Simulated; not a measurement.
# Nb₂O₅: two normal modes frozen in, part 3 of 4

How does the energy of Nb2O5 (C2/m, No. 12; 7 atoms in the cell) change over two coordinates at once? A grid of runs gives the map.

DFT PBEsol, scalar-relativistic, plane waves, PAW. The steps go on from the part before.

### 5 Reference cell

The input, input.yaml:

```yaml
crystal:
  lattice:
    - [6.433382535, -1.9103346025, 0.0101269522]
    - [6.433382535, 1.9103346025, 0.0101269522]
    - [-0.0519317653, 0.0, 3.9596456149]
  atoms:
    - { symbol: Nb, position: [0.8533699455, 0.8533699455, 0.9371229616] }
    - { symbol: Nb, position: [0.1466300545, 0.1466300545, 0.0628770384] }
    - { symbol: O, position: [0.8511619847, 0.8511619847, 0.4867605129] }
    - { symbol: O, position: [0.1488380153, 0.1488380153, 0.5132394871] }
    - { symbol: O, position: [0.0, 0.0, 0.0] }
    - { symbol: O, position: [0.6848271447, 0.6848271447, 0.003792315] }
    - { symbol: O, position: [0.3151728553, 0.3151728553, 0.996207685] }
basis:
  ecutwfc: 520.0
kpoints:
  mp_grid: { grid: [8, 8, 8] }
hamiltonian:
  xc: pbesol
  pseudopotentials: { kind: paw, paw: { folder: soft_1 } }
scf:
  occupations: { method: gaussian, width: 0.05 }
output:
  forces: true
  stress: true
  eigenvalues: true
```

Run with:

```
$ dft run input.yaml --threads 4 --pin off --max-ram 8192MiB --backend cpu --events-out ev --progress --plain --runs-dir out
```

Log, shortened:

```text
Warning: <dir> the record states the generating functional pbe (its physics header spells it `PBE`), which answers neither for hamiltonian.xc's functional nor for the pbesol family's — results may be inconsistent (PPs are generated against a specific XC)
[...]
Warning: RAYON_NUM_THREADS=4 ignored (pool sized by the plan → 4); use --threads N
[...]
Pseudopotentials: kind: paw
Pseudopotential: Nb, paw, valence charge 13, recommended cutoff 420 eV (normal), <dir>
Pseudopotential: O, paw, valence charge 6, recommended cutoff 420 eV (normal), <dir>
Functional definition: PBEsol
[...]
  atom   1  Nb     0.00317077    -0.00000000     0.00246211
  atom   2  Nb    -0.00317077     0.00000000    -0.00246211
  atom   3  O     -0.00124731    -0.00000000    -0.00148091
  atom   4  O      0.00124731     0.00000000     0.00148091
  atom   5  O      0.00000000     0.00000000     0.00000000
  atom   6  O      0.00255221    -0.00000000     0.00017643
  atom   7  O     -0.00255221     0.00000000    -0.00017643
[...]
--- Stress (GPa, compression-positive) ---
       -0.035279       0.000000      -0.004850
        0.000000      -0.019764      -0.000000
       -0.004850      -0.000000       0.002127
  P = ⅓ Tr σ = -0.0176 GPa (-0.176 kbar)
--- Band table (eV; the first three rows and the last of 150) ---
[...]
```

Run time: 8.6 s. Hardware: 4 threads of Arm Neoverse V2, shared host; peak memory 0.77 GiB.

### 6 Zone-centre phonons by finite displacements

input.yaml: that of step 5 with these lines changed.

```diff
@@ -23,4 +23,8 @@
 output:
-  forces: true
-  stress: true
   eigenvalues: true
+phonons:
+  method: fd
+  supercell: [1, 1, 1]
+  amplitude: 0.02
+  eigenvectors: true
+  dielectric: false
```

Run with:

```
$ dft run input.yaml --threads 4 --pin off --max-ram 8192MiB --backend cpu --events-out ev --progress --plain --runs-dir out
```

Log, shortened:

```text
Warning: <dir> the record states the generating functional pbe (its physics header spells it `PBE`), which answers neither for hamiltonian.xc's functional nor for the pbesol family's — results may be inconsistent (PPs are generated against a specific XC)
[...]
Warning: RAYON_NUM_THREADS=4 ignored (pool sized by the plan → 4); use --threads N
[...]
[... 4 set-up lines as earlier in the session ...]
[...]
  ASR residual: 8.365e-3 → 0.000e0 eV/Å²; symmetrization residual: 6.608e-3 eV/Å²
  largest component of a force at the reference: 3.2e-3 eV/Å
  ASR residual per site (eV/Å²): 8.37e-3 8.37e-3 9.77e-4 9.77e-4 5.54e-3 7.76e-3 7.76e-3
  Γ frequencies (cm⁻¹): 0.00 0.00 0.00 119.04 133.53 144.13 202.81 210.24 215.00 225.10 285.36 294.37 305.38 348.88 364.69 484.50 484.62 631.75 681.49 696.69 811.65
  density of states and harmonic sums: on the 17×17×16 q-mesh, interpolated from the force constants of a 1×1×1 supercell (no non-analytic term)
  largest difference from the sums on the solved wave vectors: F 4.56e-1 eV, S 7.13e-4 and C_V 2.57e-4 eV/K
[...]
```

Wall time 4.3 min (4 threads of Arm Neoverse V2, shared host); peak memory 1.3 GiB.

Wavenumbers in cm⁻¹, from the file of eigenvectors (i: imaginary; no LO–TO term): 1: 0, 2: 0, 3: 0, 4: 119, 5: 134, 6: 144, 7: 203, 8: 210, 9: 215, 10: 225, 11: 285, 12: 294, 13: 305, 14: 349, 15: 365, 16: 484, 17: 485, 18: 632, 19: 681, 20: 697, 21: 812. Three modes near zero are the rigid translations.

### 7 Plan of the scan

The energy is mapped over two normal modes frozen in (zone-centre modes of the cell shown).

The axes are (1) amplitude of mode 4 (119 cm⁻¹), largest displacement: 11 values from −0.210 Å; (2) amplitude of mode 12 (294 cm⁻¹), largest displacement: 11 values from −0.186 Å.

Nothing else is relaxed (the cell and all other modes fixed). Energies count from the relaxed high-symmetry cell. Points are written as (first, second).

The patterns, per unit of each coordinate (Å):

```tsv
atom	x1	y1	z1	x2	y2	z2
Nb1	-0.033	0.000	0.999	0.045	0.000	-0.046
Nb2	0.033	0.000	-0.999	0.045	0.000	-0.046
O3	-0.219	0.000	0.852	-0.132	0.000	-0.004
O4	0.219	0.000	-0.852	-0.132	0.000	-0.004
O5	0.000	0.000	0.000	-0.141	0.000	0.990
O6	-0.132	0.000	-0.743	-0.056	0.000	-0.225
O7	0.132	0.000	0.743	-0.056	0.000	-0.225
```

Below, 8 of the grid's runs; all are launched alike.

### 8 Grid point (−0.042 Å, −0.112 Å)

The input, input.yaml:

```yaml
crystal:
  lattice:
    - [6.433382535, -1.9103346025, 0.0101269522]
    - [6.433382535, 1.9103346025, 0.0101269522]
    - [-0.0519317653, 0.0, 3.9596456149]
  atoms:
    - { symbol: Nb, position: [0.8530525182, 0.8530525182, 0.9278129577] }
    - { symbol: Nb, position: [0.1461848784, 0.1461848784, 0.0747703788] }
    - { symbol: O, position: [0.8529902117, 0.8529902117, 0.4778273229] }
    - { symbol: O, position: [0.1493070511, 0.1493070511, 0.522381454] }
    - { symbol: O, position: [0.0011134315, 0.0011134315, -0.0279070249] }
    - { symbol: O, position: [0.6857980097, 0.6857980097, 0.0180163907] }
    - { symbol: O, position: [0.3152197425, 0.3152197425, 0.9946803937] }
basis:
  ecutwfc: 520.0
kpoints:
  mp_grid: { grid: [8, 8, 8] }
hamiltonian:
  xc: pbesol
  pseudopotentials: { kind: paw, paw: { folder: soft_1 } }
scf:
  occupations: { method: gaussian, width: 0.05 }
output:
  forces: true
  stress: true
  eigenvalues: true
```

Run with:

```
$ dft run input.yaml --threads 4 --pin off --max-ram 8192MiB --backend cpu --events-out ev --progress --plain --runs-dir out
```

Log, shortened:

```text
Warning: <dir> the record states the generating functional pbe (its physics header spells it `PBE`), which answers neither for hamiltonian.xc's functional nor for the pbesol family's — results may be inconsistent (PPs are generated against a specific XC)
[...]
Warning: RAYON_NUM_THREADS=4 ignored (pool sized by the plan → 4); use --threads N
[...]
[... 4 set-up lines as earlier in the session ...]
[...]
  atom   1  Nb     0.21575737     0.00000000     0.06142691
  atom   2  Nb     0.08001102    -0.00000000    -0.41379302
  atom   3  O     -0.09380176     0.00000000     0.02323423
  atom   4  O     -0.03697580    -0.00000000    -0.01957890
  atom   5  O     -0.05946631     0.00000000     0.59433748
  atom   6  O     -0.05119494    -0.00000000    -0.14945237
  atom   7  O     -0.05434468    -0.00000000    -0.09606506
[...]
--- Stress (GPa, compression-positive) ---
       -1.717302       0.000000      -0.104263
        0.000000      -0.726328       0.000000
       -0.104263       0.000000       1.036356
  P = ⅓ Tr σ = -0.4691 GPa (-4.691 kbar)
--- Band table (eV; the first three rows and the last of 150) ---
[...]
```

Wall time 15 s (4 threads of Arm Neoverse V2, shared host); peak memory 0.76 GiB.

That is 50 meV from the zero.

### 9 Grid point (−0.210 Å, −0.112 Å)

The input, input.yaml:

```yaml
crystal:
  lattice:
    - [6.433382535, -1.9103346025, 0.0101269522]
    - [6.433382535, 1.9103346025, 0.0101269522]
    - [-0.0519317653, 0.0, 3.9596456149]
  atoms:
    - { symbol: Nb, position: [0.8533080158, 0.8533080158, 0.8854062691] }
    - { symbol: Nb, position: [0.1459293808, 0.1459293808, 0.1171770674] }
    - { symbol: O, position: [0.8557085941, 0.8557085941, 0.441677009] }
    - { symbol: O, position: [0.1465886687, 0.1465886687, 0.5585317679] }
    - { symbol: O, position: [0.0011134315, 0.0011134315, -0.0279070249] }
    - { symbol: O, position: [0.6876459654, 0.6876459654, 0.0495191246] }
    - { symbol: O, position: [0.3133717869, 0.3133717869, 0.9631776597] }
basis:
  ecutwfc: 520.0
kpoints:
  mp_grid: { grid: [8, 8, 8] }
hamiltonian:
  xc: pbesol
  pseudopotentials: { kind: paw, paw: { folder: soft_1 } }
scf:
  occupations: { method: gaussian, width: 0.05 }
output:
  forces: true
  stress: true
  eigenvalues: true
```

Run with:

```
$ dft run input.yaml --threads 4 --pin off --max-ram 8192MiB --backend cpu --events-out ev --progress --plain --runs-dir out
```

Log, shortened:

```text
Warning: <dir> the record states the generating functional pbe (its physics header spells it `PBE`), which answers neither for hamiltonian.xc's functional nor for the pbesol family's — results may be inconsistent (PPs are generated against a specific XC)
[...]
Warning: RAYON_NUM_THREADS=4 ignored (pool sized by the plan → 4); use --threads N
[...]
[... 4 set-up lines as earlier in the session ...]
[...]
  atom   1  Nb     0.35632039     0.00000000     1.29563839
  atom   2  Nb    -0.01744964    -0.00000000    -1.80189901
  atom   3  O     -0.05738412     0.00000000     0.01143906
  atom   4  O      0.03094225     0.00000000     0.01416061
  atom   5  O     -0.08249044     0.00000000     0.67498270
  atom   6  O     -0.17472563    -0.00000000    -0.22171024
  atom   7  O     -0.05524264     0.00000000     0.02748512
[...]
--- Stress (GPa, compression-positive) ---
       -7.253223      -0.000000      -0.808891
       -0.000000      -4.334327       0.000000
       -0.808892       0.000000       5.326732
  P = ⅓ Tr σ = -2.0869 GPa (-20.869 kbar)
--- Band table (eV; the first three rows and the last of 150) ---
[...]
```

It took 15 s on 4 threads of Arm Neoverse V2, shared host; peak memory 0.76 GiB.

That is 361 meV from the zero.

### 10 Grid point (−0.126 Å, −0.037 Å)

The input, input.yaml:

```yaml
crystal:
  lattice:
    - [6.433382535, -1.9103346025, 0.0101269522]
    - [6.433382535, 1.9103346025, 0.0101269522]
    - [-0.0519317653, 0.0, 3.9596456149]
  atoms:
    - { symbol: Nb, position: [0.8534344681, 0.8534344681, 0.9057485012] }
    - { symbol: Nb, position: [0.1463113307, 0.1463113307, 0.0951126109] }
    - { symbol: O, position: [0.8535836486, 0.8535836486, 0.4596825737] }
    - { symbol: O, position: [0.1471821056, 0.1471821056, 0.5403870186] }
    - { symbol: O, position: [0.0003711438, 0.0003711438, -0.0093023416] }
    - { symbol: O, position: [0.6863827368, 0.6863827368, 0.0295354962] }
    - { symbol: O, position: [0.313956514, 0.313956514, 0.9746967652] }
basis:
  ecutwfc: 520.0
kpoints:
  mp_grid: { grid: [8, 8, 8] }
hamiltonian:
  xc: pbesol
  pseudopotentials: { kind: paw, paw: { folder: soft_1 } }
scf:
  occupations: { method: gaussian, width: 0.05 }
output:
  forces: true
  stress: true
  eigenvalues: true
```

Run with:

```
$ dft run input.yaml --threads 4 --pin off --max-ram 8192MiB --backend cpu --events-out ev --progress --plain --runs-dir out
```

Log, shortened:

```text
[...]
SCF converged after 12 iterations
Free energy (F): -11801.199081 eV
[...]
E sigma→0 (E₀):  -11801.199081 eV
Fermi energy:    7.463229 eV
[...]
--- Forces (eV/Å), atoms counted from 1 ---
  atom   1  Nb     0.10314460     0.00000000     0.73521449
  atom   2  Nb     0.00024669    -0.00000000    -0.88011537
  atom   3  O     -0.03283070     0.00000000     0.03272714
  atom   4  O      0.00502475    -0.00000000    -0.02544228
  atom   5  O     -0.01668321     0.00000000     0.21085903
  atom   6  O     -0.04372026    -0.00000000    -0.11389055
  atom   7  O     -0.01518030     0.00000000     0.04070508
[...]
--- Stress (GPa, compression-positive) ---
       -4.314475       0.000000      -0.343860
        0.000000      -2.352163       0.000000
       -0.343860       0.000000       3.409966
  P = ⅓ Tr σ = -1.0856 GPa (-10.856 kbar)
--- Band table (eV; the first three rows and the last of 150) ---
[...]
```

Run time: 17 s. Hardware: 4 threads of Arm Neoverse V2, shared host; peak memory 0.76 GiB.

Energy on the map's scale: 111 meV.

### 11 Point (0.000 Å, −0.112 Å)

The input, input.yaml:

```yaml
crystal:
  lattice:
    - [6.433382535, -1.9103346025, 0.0101269522]
    - [6.433382535, 1.9103346025, 0.0101269522]
    - [-0.0519317653, 0.0, 3.9596456149]
  atoms:
    - { symbol: Nb, position: [0.8529886438, 0.8529886438, 0.9384146299] }
    - { symbol: Nb, position: [0.1462487528, 0.1462487528, 0.0641687067] }
    - { symbol: O, position: [0.8523106161, 0.8523106161, 0.4868649014] }
    - { symbol: O, position: [0.1499866467, 0.1499866467, 0.5133438756] }
    - { symbol: O, position: [0.0011134315, 0.0011134315, -0.0279070249] }
    - { symbol: O, position: [0.6853360208, 0.6853360208, 0.0101407072] }
    - { symbol: O, position: [0.3156817314, 0.3156817314, 1.0025560772] }
basis:
  ecutwfc: 520.0
kpoints:
  mp_grid: { grid: [8, 8, 8] }
hamiltonian:
  xc: pbesol
  pseudopotentials: { kind: paw, paw: { folder: soft_1 } }
scf:
  occupations: { method: gaussian, width: 0.05 }
output:
  forces: true
  stress: true
  eigenvalues: true
```

Run with:

```
$ dft run input.yaml --threads 4 --pin off --max-ram 8192MiB --backend cpu --events-out ev --progress --plain --runs-dir out
```

Log, shortened:

```text
Warning: <dir> the record states the generating functional pbe (its physics header spells it `PBE`), which answers neither for hamiltonian.xc's functional nor for the pbesol family's — results may be inconsistent (PPs are generated against a specific XC)
[...]
Warning: RAYON_NUM_THREADS=4 ignored (pool sized by the plan → 4); use --threads N
[...]
[... 4 set-up lines as earlier in the session ...]
[...]
  atom   1  Nb     0.21521165    -0.00000000    -0.14130879
  atom   2  Nb     0.07575071    -0.00000000    -0.16627772
  atom   3  O     -0.09667002    -0.00000000    -0.00561673
  atom   4  O     -0.05466584    -0.00000000    -0.00187133
  atom   5  O     -0.07648116     0.00000000     0.57220638
  atom   6  O     -0.02523013    -0.00000000    -0.12928072
  atom   7  O     -0.03792814    -0.00000000    -0.12773034
[...]
--- Stress (GPa, compression-positive) ---
       -0.398603       0.000000      -0.023814
        0.000000      -0.035029      -0.000000
       -0.023813      -0.000000      -0.125646
  P = ⅓ Tr σ = -0.1864 GPa (-1.864 kbar)
--- Band table (eV; the first three rows and the last of 150) ---
[...]
```

Wall time 15 s (4 threads of Arm Neoverse V2, shared host); peak memory 0.76 GiB.

On the map this point reads 38 meV.

### 12 Point (0.084 Å, −0.112 Å)

The input, input.yaml:

```yaml
crystal:
  lattice:
    - [6.433382535, -1.9103346025, 0.0101269522]
    - [6.433382535, 1.9103346025, 0.0101269522]
    - [-0.0519317653, 0.0, 3.9596456149]
  atoms:
    - { symbol: Nb, position: [0.852860895, 0.852860895, 0.9596179742] }
    - { symbol: Nb, position: [0.1463765016, 0.1463765016, 0.0429653624] }
    - { symbol: O, position: [0.8509514249, 0.8509514249, 0.5049400583] }
    - { symbol: O, position: [0.1513458379, 0.1513458379, 0.4952687186] }
    - { symbol: O, position: [0.0011134315, 0.0011134315, -0.0279070249] }
    - { symbol: O, position: [0.684412043, 0.684412043, -0.0056106598] }
    - { symbol: O, position: [0.3166057092, 0.3166057092, 1.0183074442] }
basis:
  ecutwfc: 520.0
kpoints:
  mp_grid: { grid: [8, 8, 8] }
hamiltonian:
  xc: pbesol
  pseudopotentials: { kind: paw, paw: { folder: soft_1 } }
scf:
  occupations: { method: gaussian, width: 0.05 }
output:
  forces: true
  stress: true
  eigenvalues: true
```

Run with:

```
$ dft run input.yaml --threads 4 --pin off --max-ram 8192MiB --backend cpu --events-out ev --progress --plain --runs-dir out
```

Log, shortened:

```text
[...]
SCF converged after 13 iterations
Free energy (F): -11801.234967 eV
[...]
E sigma→0 (E₀):  -11801.234967 eV
Fermi energy:    7.437223 eV
[...]
--- Forces (eV/Å), atoms counted from 1 ---
  atom   1  Nb     0.25164944    -0.00000000    -0.42462625
  atom   2  Nb     0.03053087     0.00000000     0.20076121
  atom   3  O     -0.09183296    -0.00000000    -0.11070779
  atom   4  O     -0.09558979     0.00000000     0.07610880
  atom   5  O     -0.13018311     0.00000000     0.53347964
  atom   6  O      0.04280849    -0.00000000    -0.08376704
  atom   7  O     -0.00738345    -0.00000000    -0.19124780
[...]
--- Stress (GPa, compression-positive) ---
        1.774958       0.000000       0.049088
        0.000000       1.080703      -0.000000
        0.049088      -0.000000      -2.441472
  P = ⅓ Tr σ = 0.1381 GPa (1.381 kbar)
--- Band table (eV; the first three rows and the last of 150) ---
[...]
```

Run time: 17 s. Hardware: 4 threads of Arm Neoverse V2, shared host; peak memory 0.75 GiB.

On the map this point reads 75 meV.

### 13 Point (−0.126 Å, 0.000 Å)

The input, input.yaml:

```yaml
crystal:
  lattice:
    - [6.433382535, -1.9103346025, 0.0101269522]
    - [6.433382535, 1.9103346025, 0.0101269522]
    - [-0.0519317653, 0.0, 3.9596456149]
  atoms:
    - { symbol: Nb, position: [0.8535615687, 0.8535615687, 0.9053179451] }
    - { symbol: Nb, position: [0.1464384313, 0.1464384313, 0.0946820549] }
    - { symbol: O, position: [0.8532007715, 0.8532007715, 0.4596477775] }
    - { symbol: O, position: [0.1467992285, 0.1467992285, 0.5403522225] }
    - { symbol: O, position: [0.0, 0.0, 0.0] }
    - { symbol: O, position: [0.6862131114, 0.6862131114, 0.0274193655] }
    - { symbol: O, position: [0.3137868886, 0.3137868886, 0.9725806345] }
basis:
  ecutwfc: 520.0
kpoints:
  mp_grid: { grid: [8, 8, 8] }
hamiltonian:
  xc: pbesol
  pseudopotentials: { kind: paw, paw: { folder: soft_1 } }
scf:
  occupations: { method: gaussian, width: 0.05 }
output:
  forces: true
  stress: true
  eigenvalues: true
```

Run with:

```
$ dft run input.yaml --threads 4 --pin off --max-ram 8192MiB --backend cpu --events-out ev --progress --plain --runs-dir out
```

Log, shortened:

```text
Warning: <dir> the record states the generating functional pbe (its physics header spells it `PBE`), which answers neither for hamiltonian.xc's functional nor for the pbesol family's — results may be inconsistent (PPs are generated against a specific XC)
[...]
Warning: RAYON_NUM_THREADS=4 ignored (pool sized by the plan → 4); use --threads N
[...]
[... 4 set-up lines as earlier in the session ...]
[...]
  atom   1  Nb     0.04499002     0.00000000     0.80665108
  atom   2  Nb    -0.04499002    -0.00000000    -0.80665108
  atom   3  O     -0.01650353     0.00000000     0.02902067
  atom   4  O      0.01650353    -0.00000000    -0.02902067
  atom   5  O      0.00000000     0.00000000     0.00000000
  atom   6  O     -0.01437976    -0.00000000    -0.07720598
  atom   7  O      0.01437976     0.00000000     0.07720598
[...]
--- Stress (GPa, compression-positive) ---
       -4.283603       0.000000      -0.340374
        0.000000      -2.349557       0.000000
       -0.340374       0.000000       3.425637
  P = ⅓ Tr σ = -1.0692 GPa (-10.692 kbar)
--- Band table (eV; the first three rows and the last of 150) ---
[...]
```

It took 8.5 s on 4 threads of Arm Neoverse V2, shared host; peak memory 0.77 GiB.

Energy on the map's scale: 107 meV.

### 14 Grid point (0.042 Å, −0.074 Å)

The input, input.yaml:

```yaml
crystal:
  lattice:
    - [6.433382535, -1.9103346025, 0.0101269522]
    - [6.433382535, 1.9103346025, 0.0101269522]
    - [-0.0519317653, 0.0, 3.9596456149]
  atoms:
    - { symbol: Nb, position: [0.85305187, 0.85305187, 0.9485857459] }
    - { symbol: Nb, position: [0.1464397278, 0.1464397278, 0.0531364784] }
    - { symbol: O, position: [0.8512481433, 0.8512481433, 0.4958676837] }
    - { symbol: O, position: [0.1502833652, 0.1502833652, 0.5042715009] }
    - { symbol: O, position: [0.0007422877, 0.0007422877, -0.0186046833] }
    - { symbol: O, position: [0.6847044065, 0.6847044065, 0.0001488929] }
    - { symbol: O, position: [0.315974095, 0.315974095, 1.0083156299] }
basis:
  ecutwfc: 520.0
kpoints:
  mp_grid: { grid: [8, 8, 8] }
hamiltonian:
  xc: pbesol
  pseudopotentials: { kind: paw, paw: { folder: soft_1 } }
scf:
  occupations: { method: gaussian, width: 0.05 }
output:
  forces: true
  stress: true
  eigenvalues: true
```

Run with:

```
$ dft run input.yaml --threads 4 --pin off --max-ram 8192MiB --backend cpu --events-out ev --progress --plain --runs-dir out
```

Log, shortened:

```text
[...]
SCF converged after 12 iterations
Free energy (F): -11801.283693 eV
[...]
E sigma→0 (E₀):  -11801.283693 eV
Fermi energy:    7.432103 eV
[...]
--- Forces (eV/Å), atoms counted from 1 ---
  atom   1  Nb     0.14318904    -0.00000000    -0.26243617
  atom   2  Nb     0.04931640     0.00000000     0.08840829
  atom   3  O     -0.05721187    -0.00000000    -0.04550979
  atom   4  O     -0.05578077     0.00000000     0.03309060
  atom   5  O     -0.06884078     0.00000000     0.36439762
  atom   6  O      0.00557766    -0.00000000    -0.06273744
  atom   7  O     -0.01625956    -0.00000000    -0.11512433
[...]
--- Stress (GPa, compression-positive) ---
        0.989529       0.000000       0.031206
        0.000000       0.573478      -0.000000
        0.031206      -0.000000      -1.221264
  P = ⅓ Tr σ = 0.1139 GPa (1.139 kbar)
--- Band table (eV; the first three rows and the last of 150) ---
[...]
```

Run time: 15 s. Hardware: 4 threads of Arm Neoverse V2, shared host; peak memory 0.76 GiB.

That is 26 meV from the zero.

(Continued in part 4 of 4.)
